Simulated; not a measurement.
Program: an electronic-structure code.

The input (input.yaml):

```yaml
crystal:
  lattice:
    - [5.813, 0.0, 0.0]
    - [-2.9065, 5.034206, 0.0]
    - [0.0, 0.0, 17.2549]
  atoms:
    - { symbol: W, position: [0.0, 0.0, 0.0579546] }
    - { symbol: C, position: [0.33412721, 0.16551288, 0.13238305] }
    - { symbol: W, position: [0.00130207, 0.00217646, 0.22130061] }
    - { symbol: C, position: [0.33651223, 0.18505408, 0.28358135] }
    - { symbol: W, position: [0.0, 0.5, 0.0579546] }
    - { symbol: C, position: [0.33426635, 0.66880053, 0.13364803] }
    - { symbol: W, position: [0.00121786, 0.50640909, 0.2187222] }
    - { symbol: C, position: [0.33528306, 0.66262634, 0.29107152] }
    - { symbol: W, position: [0.5, 0.0, 0.0579546] }
    - { symbol: C, position: [0.83153477, 0.16603605, 0.13252249] }
    - { symbol: W, position: [0.50161774, 0.00520349, 0.2209685] }
    - { symbol: C, position: [0.84598253, 0.18601838, 0.28254591] }
    - { symbol: W, position: [0.5, 0.5, 0.0579546] }
    - { symbol: C, position: [0.83391011, 0.66766169, 0.13333794] }
    - { symbol: W, position: [0.50414403, 0.50486882, 0.21870214] }
    - { symbol: C, position: [0.83417807, 0.668622, 0.2906495] }
    - { symbol: S, position: [0.38682719, 0.72763424, 0.3870219] }
    - { symbol: H, position: [0.84049138, 0.687082, 0.35405797] }
    - { symbol: H, position: [0.25957578, 0.87190051, 0.39398984] }
basis:
  ecutwfc: 420.0
kpoints:
  mp_grid: { grid: [3, 3, 1] }
hamiltonian:
  xc: lda
  pseudopotentials: { kind: paw, paw: { folder: soft_1 } }
scf:
  occupations: { method: gaussian, width: 0.05 }
  lower_state_search: "off"
  max_iter: 65
neb:
  images: 4
  f_tol: 0.05
  max_iterations: 8
  order_check: false
  climbing: immediate
  constraints: [{ sites: [0, 4, 8, 12] }]
  final_atoms:
    - { symbol: H, position: [0.61175773, 0.73809666, 0.39400755] }
    - { symbol: H, position: [0.84657857, 1.15930487, 0.35404162] }
    - { symbol: S, position: [0.34013789, 0.61296214, 0.3870469] }
    - { symbol: C, position: [0.84847556, 0.66342009, 0.28359477] }
    - { symbol: W, position: [0.50357338, 0.4983394, 0.22095354] }
    - { symbol: C, position: [0.83140838, 0.66588989, 0.13235891] }
    - { symbol: W, position: [0.49999998, 0.49999997, 0.05795455] }
    - { symbol: C, position: [0.83437255, 0.16582324, 0.29062551] }
    - { symbol: W, position: [0.50517671, -0.00126983, 0.21871475] }
    - { symbol: C, position: [0.83370309, 0.1661004, 0.13335] }
    - { symbol: W, position: [0.5, 0.0, 0.05795455] }
    - { symbol: C, position: [0.32737661, 0.66426277, 0.29107314] }
    - { symbol: W, position: [0.0007087, 0.49582343, 0.21870268] }
    - { symbol: C, position: [0.33449362, 0.66571509, 0.13366319] }
    - { symbol: W, position: [-2.0e-08, 0.49999997, 0.05795455] }
    - { symbol: C, position: [0.34012335, 0.15405902, 0.28253441] }
    - { symbol: W, position: [0.0008969, -0.00136157, 0.22129966] }
    - { symbol: C, position: [0.3344435, 0.1683841, 0.1325024] }
    - { symbol: W, position: [0.0, 0.0, 0.05795455] }
```

Launched with:

```bash
$ dft run input.yaml --threads 4 --pin off --max-ram 10240MiB --backend cpu --events-out ev --progress --plain --runs-dir out
```

**Question.** What does the program answer?

**Answer.** The input was rejected before any iteration.

```
Error: 15 input errors — fix all and re-run
  1. invalid value for `neb.final_atoms`: atom 0 is H but atom 0 of crystal.atoms is W — the final endpoint must list the same atoms in the same order
  2. invalid value for `neb.final_atoms`: atom 1 is H but atom 1 of crystal.atoms is C — the final endpoint must list the same atoms in the same order
  3. invalid value for `neb.final_atoms`: atom 2 is S but atom 2 of crystal.atoms is W — the final endpoint must list the same atoms in the same order
  4. invalid value for `neb.final_atoms`: atom 4 component x is constrained but differs between the endpoints (Δ = 2.932e0 Å) — what is held must be identical in both
  5. invalid value for `neb.final_atoms`: atom 4 component y is constrained but differs between the endpoints (Δ = -8.360e-3 Å) — what is held must be identical in both
  6. invalid value for `neb.final_atoms`: atom 4 component z is constrained but differs between the endpoints (Δ = 2.813e0 Å) — what is held must be identical in both
  7. invalid value for `neb.final_atoms`: atom 8 component x is constrained but differs between the endpoints (Δ = 3.378e-2 Å) — what is held must be identical in both
[...]
 13. invalid value for `neb.final_atoms`: atom 16 is W but atom 16 of crystal.atoms is S — the final endpoint must list the same atoms in the same order
 14. invalid value for `neb.final_atoms`: atom 17 is C but atom 17 of crystal.atoms is H — the final endpoint must list the same atoms in the same order
 15. invalid value for `neb.final_atoms`: atom 18 is W but atom 18 of crystal.atoms is H — the final endpoint must list the same atoms in the same order
```

Run time: the LDA path search behind this (19 atoms in its input) lasted 0.03 s of wall time on 4 threads of Arm Neoverse V1. The host was shared with other jobs. The program was a development build.
